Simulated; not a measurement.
# GaN2H (triplet): PBE, r2SCAN, PBE0, B3LYP, wB97M-V, B2PLYP over vertical spin and charge gaps, cc-pVTZ, part 2 of 3

Gaussian basis; cc-pVTZ, all electrons in the functionals, frozen cores in the correlation of double hybrids and RPA. Earlier steps stand in the parts before.

### 16 PBE0, charge 1, quartet

in.yaml reads:

```yaml
crystal:
  periodic: [false, false, false]
  atoms:
    - {symbol: Ga, position_ang: [0.000000, -0.040877, 0.709707]}
    - {symbol: N, position_ang: [0.000000, 0.089387, -1.254874]}
    - {symbol: N, position_ang: [0.000000, 0.011680, -2.370926]}
    - {symbol: H, position_ang: [0.000000, 1.423157, 1.292326]}
basis:
  gaussian: {orbitals: cc-pVTZ}
total_charge: 1
magnetization: {spin_polarized: true, initial_magnetization: 3}
hamiltonian: {xc: {name: PBE0}}
output: {forces: true, orbitals: {seedname: orbitals}}
```

Command:

```bash
$ dft run in.yaml --threads 2 --pin off --events-out ev --progress --plain --max-ram 24576MiB --backend cuda --devices 0, --max-vram 18GiB
```

Log, shortened:

```text
Functional definition: PBE0
  name "PBE0"
  cite "Adamo & Barone, J. Chem. Phys. 110, 6158 (1999) doi:10.1063/1.478522"
  cite "Perdew, Burke & Ernzerhof, Phys. Rev. Lett. 77, 3865 (1996) doi:10.1103/PhysRevLett.77.3865"
  parent pbe
[...]
816 factors; their error is unknown
[...]
mean field -55351.37522504 eV, -2034.1255210107 hartree, gradient 2.0e-5 eV, S^2 3.755729; 0 other end points of the search recorded, 0 dependent functions left out
[...]
Total energy: -55351.37525573 eV, -2034.1255221384 hartree
Atom 0 at     0.000000    -0.040877     0.709707 Å, force     0.000000    -4.236821    -1.674454 eV/Å
Atom 1 at     0.000000     0.089387    -1.254874 Å, force    -0.000000     0.423082    -0.720286 eV/Å
Atom 2 at     0.000000     0.011680    -2.370926 Å, force     0.000000     0.044372     1.547260 eV/Å
Atom 3 at     0.000000     1.423157     1.292326 Å, force     0.000000     3.769367     0.847481 eV/Å
Dipole moment:    -0.000000     0.381733     0.408760 e Å
```

It took 3.6 s on 1 × H100 (card shared with other runs) with 2 threads of AMD EPYC 7R13, shared host; peak host memory 0.79 GiB.

From the report: ⟨S²⟩ of the determinant 3.756 (pure quartet: 3.75).

From charge 0, triplet: +12.438 eV.

### 17 B3LYP, charge 0, triplet

Changes to in.yaml since step 16:

```diff
@@ -9,5 +9,3 @@
   gaussian: {orbitals: cc-pVTZ}
-total_charge: 1
-magnetization: {spin_polarized: true, initial_magnetization: 3}
-hamiltonian: {xc: {name: PBE0}}
-output: {forces: true, orbitals: {seedname: orbitals}}
+magnetization: {spin_polarized: true, initial_magnetization: 2}
+hamiltonian: {xc: {name: B3LYP}}
```

The command is unchanged.

Log, shortened:

```text
Functional definition: B3LYP
  name "B3LYP"
  cite "Stephens, Devlin, Chabalowski & Frisch, J. Phys. Chem. 98, 11623 (1994) doi:10.1021/j100096a001"
  cite "Becke, Phys. Rev. A 38, 3098 (1988) doi:10.1103/PhysRevA.38.3098"
  cite "Lee, Yang & Parr, Phys. Rev. B 37, 785 (1988) doi:10.1103/PhysRevB.37.785"
  cite "Vosko, Wilk & Nusair, Can. J. Phys. 58, 1200 (1980) doi:10.1139/p80-159"
[...]
802 factors; their error is unknown
[...]
mean field -55375.53501773 eV, -2035.0133770158 hartree, gradient 7.7e-5 eV, S^2 2.006425; 1 other end points of the search recorded, 0 dependent functions left out
reference -55375.53521717 eV, -2035.0133843451 hartree; 24, 22 occupied and 93, 95 virtual orbitals, 802 factors
Total energy: -55375.53521717 eV, -2035.0133843451 hartree
```

It took 3.2 s on 1 × H100 (card shared with other runs) with 2 threads of AMD EPYC 7R13, shared host; peak host memory 0.78 GiB.

From the report: ⟨S²⟩ of the determinant 2.006 (pure triplet: 2.00).

### 18 B3LYP, charge 0, singlet

Changes to in.yaml since step 17:

```diff
@@ -9,3 +9,3 @@
   gaussian: {orbitals: cc-pVTZ}
-magnetization: {spin_polarized: true, initial_magnetization: 2}
+magnetization: {spin_polarized: true, initial_magnetization: 0}
 hamiltonian: {xc: {name: B3LYP}}
```

Command:

```bash
$ dft run in.yaml --threads 1 --pin off --events-out ev --progress --plain --max-ram 4096MiB --backend cpu
```

Log, shortened:

```text
Functional definition: B3LYP
  name "B3LYP"
  cite "Stephens, Devlin, Chabalowski & Frisch, J. Phys. Chem. 98, 11623 (1994) doi:10.1021/j100096a001"
  cite "Becke, Phys. Rev. A 38, 3098 (1988) doi:10.1103/PhysRevA.38.3098"
  cite "Lee, Yang & Parr, Phys. Rev. B 37, 785 (1988) doi:10.1103/PhysRevB.37.785"
  cite "Vosko, Wilk & Nusair, Can. J. Phys. 58, 1200 (1980) doi:10.1139/p80-159"
[...]
802 factors; their error is unknown
[...]
mean field -55376.32697093 eV, -2035.0424807592 hartree, gradient 3.8e-6 eV, S^2 0.000000; 2 other end points of the search recorded, 0 dependent functions left out
reference -55376.32717066 eV, -2035.0424880990 hartree; 23, 23 occupied and 94, 94 virtual orbitals, 802 factors
Total energy: -55376.32717066 eV, -2035.0424880990 hartree
```

Wall time 6.5 s (1 thread of AMD EPYC 7R13, shared host); peak memory 0.29 GiB.

From the report: ⟨S²⟩ of the determinant 0.000 (pure singlet: 0.00).

From charge 0, triplet: -0.792 eV.

### 19 B3LYP, charge 0, quintet

Changes to in.yaml since step 18:

```diff
@@ -9,3 +9,3 @@
   gaussian: {orbitals: cc-pVTZ}
-magnetization: {spin_polarized: true, initial_magnetization: 0}
+magnetization: {spin_polarized: true, initial_magnetization: 4}
 hamiltonian: {xc: {name: B3LYP}}
```

Command:

```bash
$ dft run in.yaml --threads 2 --pin off --events-out ev --progress --plain --max-ram 24576MiB --backend cuda --devices 0, --max-vram 18GiB
```

Log, shortened:

```text
Functional definition: B3LYP
  name "B3LYP"
  cite "Stephens, Devlin, Chabalowski & Frisch, J. Phys. Chem. 98, 11623 (1994) doi:10.1021/j100096a001"
  cite "Becke, Phys. Rev. A 38, 3098 (1988) doi:10.1103/PhysRevA.38.3098"
  cite "Lee, Yang & Parr, Phys. Rev. B 37, 785 (1988) doi:10.1103/PhysRevB.37.785"
  cite "Vosko, Wilk & Nusair, Can. J. Phys. 58, 1200 (1980) doi:10.1139/p80-159"
[...]
802 factors; their error is unknown
[...]
mean field -55368.69419108 eV, -2034.7619812734 hartree, gradient 2.8e-5 eV, S^2 6.012077; 6 other end points of the search recorded, 0 dependent functions left out
reference -55368.69439309 eV, -2034.7619886971 hartree; 25, 21 occupied and 92, 96 virtual orbitals, 802 factors
Total energy: -55368.69439309 eV, -2034.7619886971 hartree
```

It took 6.5 s on 1 × H100 (card shared with other runs) with 2 threads of AMD EPYC 7R13, shared host; peak host memory 0.78 GiB.

From the report: ⟨S²⟩ of the determinant 6.012 (pure quintet: 6.00).

From charge 0, triplet: +6.841 eV.

### 20 B3LYP, charge 1, doublet

Changes to in.yaml since step 19:

```diff
@@ -9,3 +9,4 @@
   gaussian: {orbitals: cc-pVTZ}
-magnetization: {spin_polarized: true, initial_magnetization: 4}
+total_charge: 1
+magnetization: {spin_polarized: true, initial_magnetization: 1}
 hamiltonian: {xc: {name: B3LYP}}
```

Launched as before.

Log, shortened:

```text
Functional definition: B3LYP
  name "B3LYP"
  cite "Stephens, Devlin, Chabalowski & Frisch, J. Phys. Chem. 98, 11623 (1994) doi:10.1021/j100096a001"
  cite "Becke, Phys. Rev. A 38, 3098 (1988) doi:10.1103/PhysRevA.38.3098"
  cite "Lee, Yang & Parr, Phys. Rev. B 37, 785 (1988) doi:10.1103/PhysRevB.37.785"
  cite "Vosko, Wilk & Nusair, Can. J. Phys. 58, 1200 (1980) doi:10.1139/p80-159"
[...]
802 factors; their error is unknown
[...]
mean field -55368.67402143 eV, -2034.7612400522 hartree, gradient 5.5e-5 eV, S^2 0.755162; 0 other end points of the search recorded, 0 dependent functions left out
reference -55368.67423065 eV, -2034.7612477410 hartree; 23, 22 occupied and 94, 95 virtual orbitals, 802 factors
Total energy: -55368.67423065 eV, -2034.7612477410 hartree
```

Run time: 4.2 s. Hardware: 1 × H100 (card shared with other runs) with 2 threads of AMD EPYC 7R13, shared host; peak host memory 0.79 GiB.

From the report: ⟨S²⟩ of the determinant 0.755 (pure doublet: 0.75).

From charge 0, triplet: +6.861 eV.

### 21 B3LYP, charge 1, quartet

Changes to in.yaml since step 20:

```diff
@@ -10,3 +10,3 @@
 total_charge: 1
-magnetization: {spin_polarized: true, initial_magnetization: 1}
+magnetization: {spin_polarized: true, initial_magnetization: 3}
 hamiltonian: {xc: {name: B3LYP}}
```

Launched as before.

Log, shortened:

```text
Functional definition: B3LYP
  name "B3LYP"
  cite "Stephens, Devlin, Chabalowski & Frisch, J. Phys. Chem. 98, 11623 (1994) doi:10.1021/j100096a001"
  cite "Becke, Phys. Rev. A 38, 3098 (1988) doi:10.1103/PhysRevA.38.3098"
  cite "Lee, Yang & Parr, Phys. Rev. B 37, 785 (1988) doi:10.1103/PhysRevB.37.785"
  cite "Vosko, Wilk & Nusair, Can. J. Phys. 58, 1200 (1980) doi:10.1139/p80-159"
[...]
802 factors; their error is unknown
[...]
mean field -55362.86789179 eV, -2034.5478687235 hartree, gradient 2.9e-5 eV, S^2 3.755606; 2 other end points of the search recorded, 0 dependent functions left out
reference -55362.86809848 eV, -2034.5478763194 hartree; 24, 21 occupied and 93, 96 virtual orbitals, 802 factors
Total energy: -55362.86809848 eV, -2034.5478763194 hartree
```

It took 2.9 s on 1 × H100 (card shared with other runs) with 2 threads of AMD EPYC 7R13, shared host; peak host memory 0.78 GiB.

From the report: ⟨S²⟩ of the determinant 3.756 (pure quartet: 3.75).

From charge 0, triplet: +12.667 eV.

### 22 wB97M-V, charge 0, triplet

Changes to in.yaml since step 21:

```diff
@@ -9,4 +9,4 @@
   gaussian: {orbitals: cc-pVTZ}
-total_charge: 1
-magnetization: {spin_polarized: true, initial_magnetization: 3}
-hamiltonian: {xc: {name: B3LYP}}
+magnetization: {spin_polarized: true, initial_magnetization: 2}
+hamiltonian: {xc: {name: wB97M-V}}
+output: {orbitals: {seedname: orbitals}}
```

Same command.

Log, shortened:

```text
Functional definition: wB97M-V
  name "wB97M-V"
  cite "Mardirossian & Head-Gordon, J. Chem. Phys. 144, 214110 (2016) doi:10.1063/1.4952647"
  cite "Becke, J. Chem. Phys. 107, 8554 (1997) doi:10.1063/1.475007"
  cite "Vydrov & Van Voorhis, J. Chem. Phys. 133, 244103 (2010) doi:10.1063/1.3521275"
  # Of w^i u^j: cxij and so on, Table III.
[...]
  gx(w, u) = 1 - cx + cx01*u + cx10*w
[...]
      + integral(e_c_pw_mod_opposite_spin*gos(b97_w_opposite, b97_u_opposite)) + vv10(b, c)
790 factors; their error is unknown
156 factors; integrals over basis functions are off by at most 9.0e-5 eV
[...]
mean field -55370.35585261 eV, -2034.8230462082 hartree, gradient 3.2e-5 eV, S^2 2.008421; 1 other end points of the search recorded, 0 dependent functions left out
reference -55370.35588999 eV, -2034.8230475820 hartree; 24, 22 occupied and 93, 95 virtual orbitals, 790 factors
Total energy: -55370.35588999 eV, -2034.8230475820 hartree
```

It took 6.5 s on 1 × H100 (card shared with other runs) with 2 threads of AMD EPYC 7R13, shared host; peak host memory 0.86 GiB.

From the report: ⟨S²⟩ of the determinant 2.008 (pure triplet: 2.00).

### 23 wB97M-V, charge 0, singlet

Changes to in.yaml since step 22:

```diff
@@ -9,4 +9,4 @@
   gaussian: {orbitals: cc-pVTZ}
-magnetization: {spin_polarized: true, initial_magnetization: 2}
+magnetization: {spin_polarized: true, initial_magnetization: 0}
 hamiltonian: {xc: {name: wB97M-V}}
-output: {orbitals: {seedname: orbitals}}
+output: {forces: true, orbitals: {seedname: orbitals}}
```

Command:

```bash
$ dft run in.yaml --threads 1 --pin off --events-out ev --progress --plain --max-ram 4096MiB --backend cpu
```

Log, shortened:

```text
Functional definition: wB97M-V
  name "wB97M-V"
  cite "Mardirossian & Head-Gordon, J. Chem. Phys. 144, 214110 (2016) doi:10.1063/1.4952647"
  cite "Becke, J. Chem. Phys. 107, 8554 (1997) doi:10.1063/1.475007"
  cite "Vydrov & Van Voorhis, J. Chem. Phys. 133, 244103 (2010) doi:10.1063/1.3521275"
  # Of w^i u^j: cxij and so on, Table III.
[...]
  gx(w, u) = 1 - cx + cx01*u + cx10*w
[...]
Total energy: -55371.17843298 eV, -2034.8532754794 hartree
Atom 0 at     0.000000    -0.040877     0.709707 Å, force    -0.000000    -1.998652     2.782569 eV/Å
Atom 1 at     0.000000     0.089387    -1.254874 Å, force     0.000000     1.592086    -5.023429 eV/Å
Atom 2 at     0.000000     0.011680    -2.370926 Å, force     0.000000    -0.432246     2.787013 eV/Å
Atom 3 at     0.000000     1.423157     1.292326 Å, force     0.000000     0.838812    -0.546154 eV/Å
Dipole moment:    -0.000000     0.159801    -0.417049 e Å
```

Run time: 30 s. Hardware: 1 thread of AMD EPYC 7R13, shared host; peak memory 0.54 GiB.

From the report: ⟨S²⟩ of the determinant 0.000 (pure singlet: 0.00).

From charge 0, triplet: -0.823 eV.

### 24 wB97M-V, charge 0, quintet

Changes to in.yaml since step 23:

```diff
@@ -9,4 +9,4 @@
   gaussian: {orbitals: cc-pVTZ}
-magnetization: {spin_polarized: true, initial_magnetization: 0}
+magnetization: {spin_polarized: true, initial_magnetization: 4}
 hamiltonian: {xc: {name: wB97M-V}}
-output: {forces: true, orbitals: {seedname: orbitals}}
+output: {orbitals: {seedname: orbitals}}
```

Command:

```bash
$ dft run in.yaml --threads 2 --pin off --events-out ev --progress --plain --max-ram 24576MiB --backend cuda --devices 0, --max-vram 18GiB
```

Log, shortened:

```text
Functional definition: wB97M-V
  name "wB97M-V"
  cite "Mardirossian & Head-Gordon, J. Chem. Phys. 144, 214110 (2016) doi:10.1063/1.4952647"
  cite "Becke, J. Chem. Phys. 107, 8554 (1997) doi:10.1063/1.475007"
  cite "Vydrov & Van Voorhis, J. Chem. Phys. 133, 244103 (2010) doi:10.1063/1.3521275"
  # Of w^i u^j: cxij and so on, Table III.
[...]
  gx(w, u) = 1 - cx + cx01*u + cx10*w
[...]
      + integral(e_c_pw_mod_opposite_spin*gos(b97_w_opposite, b97_u_opposite)) + vv10(b, c)
790 factors; their error is unknown
156 factors; integrals over basis functions are off by at most 9.0e-5 eV
[...]
mean field -55363.15302983 eV, -2034.5583473535 hartree, gradient 3.5e-6 eV, S^2 6.007960; 3 other end points of the search recorded, 0 dependent functions left out
reference -55363.15306684 eV, -2034.5583487136 hartree; 25, 21 occupied and 92, 96 virtual orbitals, 790 factors
Total energy: -55363.15306684 eV, -2034.5583487136 hartree
```

Run time: 7.5 s. Hardware: 1 × H100 (card shared with other runs) with 2 threads of AMD EPYC 7R13, shared host; peak host memory 0.89 GiB.

From the report: ⟨S²⟩ of the determinant 6.008 (pure quintet: 6.00).

From charge 0, triplet: +7.203 eV.

### 25 wB97M-V, charge 1, doublet

Changes to in.yaml since step 24:

```diff
@@ -9,3 +9,4 @@
   gaussian: {orbitals: cc-pVTZ}
-magnetization: {spin_polarized: true, initial_magnetization: 4}
+total_charge: 1
+magnetization: {spin_polarized: true, initial_magnetization: 1}
 hamiltonian: {xc: {name: wB97M-V}}
```

Launched as before.

Log, shortened:

```text
Functional definition: wB97M-V
  name "wB97M-V"
  cite "Mardirossian & Head-Gordon, J. Chem. Phys. 144, 214110 (2016) doi:10.1063/1.4952647"
  cite "Becke, J. Chem. Phys. 107, 8554 (1997) doi:10.1063/1.475007"
  cite "Vydrov & Van Voorhis, J. Chem. Phys. 133, 244103 (2010) doi:10.1063/1.3521275"
  # Of w^i u^j: cxij and so on, Table III.
[...]
  gx(w, u) = 1 - cx + cx01*u + cx10*w
[...]
      + integral(e_c_pw_mod_opposite_spin*gos(b97_w_opposite, b97_u_opposite)) + vv10(b, c)
790 factors; their error is unknown
156 factors; integrals over basis functions are off by at most 9.0e-5 eV
[...]
mean field -55363.77646579 eV, -2034.5812582024 hartree, gradient 1.9e-5 eV, S^2 0.754880; 0 other end points of the search recorded, 0 dependent functions left out
reference -55363.77650666 eV, -2034.5812597041 hartree; 23, 22 occupied and 94, 95 virtual orbitals, 790 factors
Total energy: -55363.77650666 eV, -2034.5812597041 hartree
```

Wall time 6 s (1 × H100 (card shared with other runs) with 2 threads of AMD EPYC 7R13, shared host); peak host memory 0.86 GiB.

From the report: ⟨S²⟩ of the determinant 0.755 (pure doublet: 0.75).

From charge 0, triplet: +6.579 eV.

### 26 wB97M-V, charge 1, quartet

Changes to in.yaml since step 25:

```diff
@@ -10,4 +10,4 @@
 total_charge: 1
-magnetization: {spin_polarized: true, initial_magnetization: 1}
+magnetization: {spin_polarized: true, initial_magnetization: 3}
 hamiltonian: {xc: {name: wB97M-V}}
-output: {orbitals: {seedname: orbitals}}
+output: {forces: true, orbitals: {seedname: orbitals}}
```

The command is unchanged.

Log:

```text
Functional definition: wB97M-V
  name "wB97M-V"
  cite "Mardirossian & Head-Gordon, J. Chem. Phys. 144, 214110 (2016) doi:10.1063/1.4952647"
  cite "Becke, J. Chem. Phys. 107, 8554 (1997) doi:10.1063/1.475007"
  cite "Vydrov & Van Voorhis, J. Chem. Phys. 133, 244103 (2010) doi:10.1063/1.3521275"
  # Of w^i u^j: cxij and so on, Table III.
  parameter omega = 0.3/bohr
  parameter cx = 0.15
  parameter cx01 = 1.007
  parameter cx10 = 0.259
  parameter css00 = 0.443
  parameter css04 = -1.437
  parameter css10 = -4.535
  parameter css20 = -3.390
  parameter css43 = 4.278
  parameter cos00 = 1.000
  parameter cos10 = 1.358
  parameter cos20 = 2.924
  parameter cos21 = -8.812
  parameter cos60 = -1.390
  parameter cos61 = 9.142
  parameter b = 6.0
  parameter c = 0.01
  gx(w, u) = 1 - cx + cx01*u + cx10*w
  gss(w, u) = css00 + css04*u^4 + css10*w + css20*w^2 + css43*w^4*u^3
  gos(w, u) = cos00 + cos10*w + (cos20 + cos21*u)*w^2 + (cos60 + cos61*u)*w^6
  exchange = spin_sum(e_x_unif_sr(omega)*gx(b97_w, b97_u_x)) + cx*exact_x_sr(omega) + exact_x_lr(omega)
  correlation = spin_sum(e_c_pw_mod_same_spin*gss(b97_w, b97_u_same))
      + integral(e_c_pw_mod_opposite_spin*gos(b97_w_opposite, b97_u_opposite)) + vv10(b, c)
790 factors; their error is unknown
156 factors; integrals over basis functions are off by at most 9.0e-5 eV
mean field evaluation 1: about -55324.2725 eV, gradient 6.8e1 eV
mean field evaluation 2: about -55027.8033 eV, gradient 1.8e2 eV
mean field evaluation 4: about -55352.5354 eV, gradient 2.9e1 eV
mean field evaluation 8: about -55357.3028 eV, gradient 1.7e0 eV
mean field evaluation 16: about -55357.7497 eV, gradient 1.8e-2 eV
mean field -55357.74972600 eV, -2034.3597796002 hartree, gradient 4.6e-5 eV, S^2 3.754741; 0 other end points of the search recorded, 0 dependent functions left out
the calculation of the forces begins
reference -55357.74976472 eV, -2034.3597810231 hartree; 24, 21 occupied and 93, 96 virtual orbitals, 790 factors
Total energy: -55357.74976472 eV, -2034.3597810231 hartree
Atom 0 at     0.000000    -0.040877     0.709707 Å, force     0.000000    -4.302445    -1.400034 eV/Å
Atom 1 at     0.000000     0.089387    -1.254874 Å, force    -0.000000     0.322524    -2.015255 eV/Å
Atom 2 at     0.000000     0.011680    -2.370926 Å, force     0.000000     0.136963     2.518046 eV/Å
Atom 3 at     0.000000     1.423157     1.292326 Å, force    -0.000000     3.842958     0.897243 eV/Å
Dipole moment:    -0.000000     0.385796     0.316370 e Å
```

Run time: 7 s. Hardware: 1 × H100 (card shared with other runs) with 2 threads of AMD EPYC 7R13, shared host; peak host memory 0.87 GiB.

From the report: ⟨S²⟩ of the determinant 3.755 (pure quartet: 3.75).

From charge 0, triplet: +12.606 eV.

### 27 B2PLYP, charge 0, triplet

Changes to in.yaml since step 26:

```diff
@@ -9,5 +9,4 @@
   gaussian: {orbitals: cc-pVTZ}
-total_charge: 1
-magnetization: {spin_polarized: true, initial_magnetization: 3}
-hamiltonian: {xc: {name: wB97M-V}}
-output: {forces: true, orbitals: {seedname: orbitals}}
+magnetization: {spin_polarized: true, initial_magnetization: 2}
+hamiltonian: {xc: {name: B2PLYP}}
+correlation: {electrons: outside_noble_gas}
```

Same command.

Log, shortened:

```text
Functional definition: B2PLYP
  name "B2PLYP"
  cite "Grimme, J. Chem. Phys. 124, 034108 (2006) doi:10.1063/1.2148954"
  cite "Becke, Phys. Rev. A 38, 3098 (1988) doi:10.1103/PhysRevA.38.3098"
  cite "Lee, Yang & Parr, Phys. Rev. B 37, 785 (1988) doi:10.1103/PhysRevB.37.785"
[...]
729 factors; integrals over basis functions are off by at most 1.1e-3 eV
[...]
mean field -55356.76483754 eV, -2034.3235856167 hartree, gradient 7.6e-6 eV, S^2 2.019466; 4 other end points of the search recorded, 0 dependent functions left out
16 core orbitals not correlated, not the lowest: weight in the atoms' cores, before any rotation towards them, 0.983 or more for the frozen orbitals, at most 0.013 for the correlated occupied ones
reference -55356.76496389 eV, -2034.3235902599 hartree; 8, 6 occupied and 93, 95 virtual orbitals, 729 factors
second order -14.76368671 eV of doubles, -0.00000000 eV of singles
Total energy: -55360.75115930 eV, -2034.4700802394 hartree
```

It took 4.7 s on 1 × H100 (card shared with other runs) with 2 threads of AMD EPYC 7R13, shared host; peak host memory 0.78 GiB.

From the report: ⟨S²⟩ of the determinant 2.019 (pure triplet: 2.00).

### 28 B2PLYP, charge 0, singlet

Changes to in.yaml since step 27:

```diff
@@ -9,3 +9,3 @@
   gaussian: {orbitals: cc-pVTZ}
-magnetization: {spin_polarized: true, initial_magnetization: 2}
+magnetization: {spin_polarized: true, initial_magnetization: 0}
 hamiltonian: {xc: {name: B2PLYP}}
```

Command:

```bash
$ dft run in.yaml --threads 1 --pin off --events-out ev --progress --plain --max-ram 4096MiB --backend cpu
```

Log, shortened:

```text
Functional definition: B2PLYP
  name "B2PLYP"
  cite "Grimme, J. Chem. Phys. 124, 034108 (2006) doi:10.1063/1.2148954"
  cite "Becke, Phys. Rev. A 38, 3098 (1988) doi:10.1103/PhysRevA.38.3098"
  cite "Lee, Yang & Parr, Phys. Rev. B 37, 785 (1988) doi:10.1103/PhysRevB.37.785"
[...]
729 factors; integrals over basis functions are off by at most 1.1e-3 eV
[...]
mean field -55357.34955439 eV, -2034.3450735646 hartree, gradient 3.7e-6 eV, S^2 0.000000; 4 other end points of the search recorded, 0 dependent functions left out
16 core orbitals not correlated, not the lowest: weight in the atoms' cores, before any rotation towards them, 0.975 or more for the frozen orbitals, at most 0.024 for the correlated occupied ones
reference -55357.34968158 eV, -2034.3450782386 hartree; 7, 7 occupied and 94, 94 virtual orbitals, 729 factors
second order -15.56505821 eV of doubles, -0.00000000 eV of singles
Total energy: -55361.55224729 eV, -2034.4995196801 hartree
```

It took 17 s on 1 thread of AMD EPYC 7R13, shared host; peak memory 0.31 GiB.

From the report: ⟨S²⟩ of the determinant 0.000 (pure singlet: 0.00).

From charge 0, triplet: -0.801 eV.

(Part 2 of 3 ends here.)
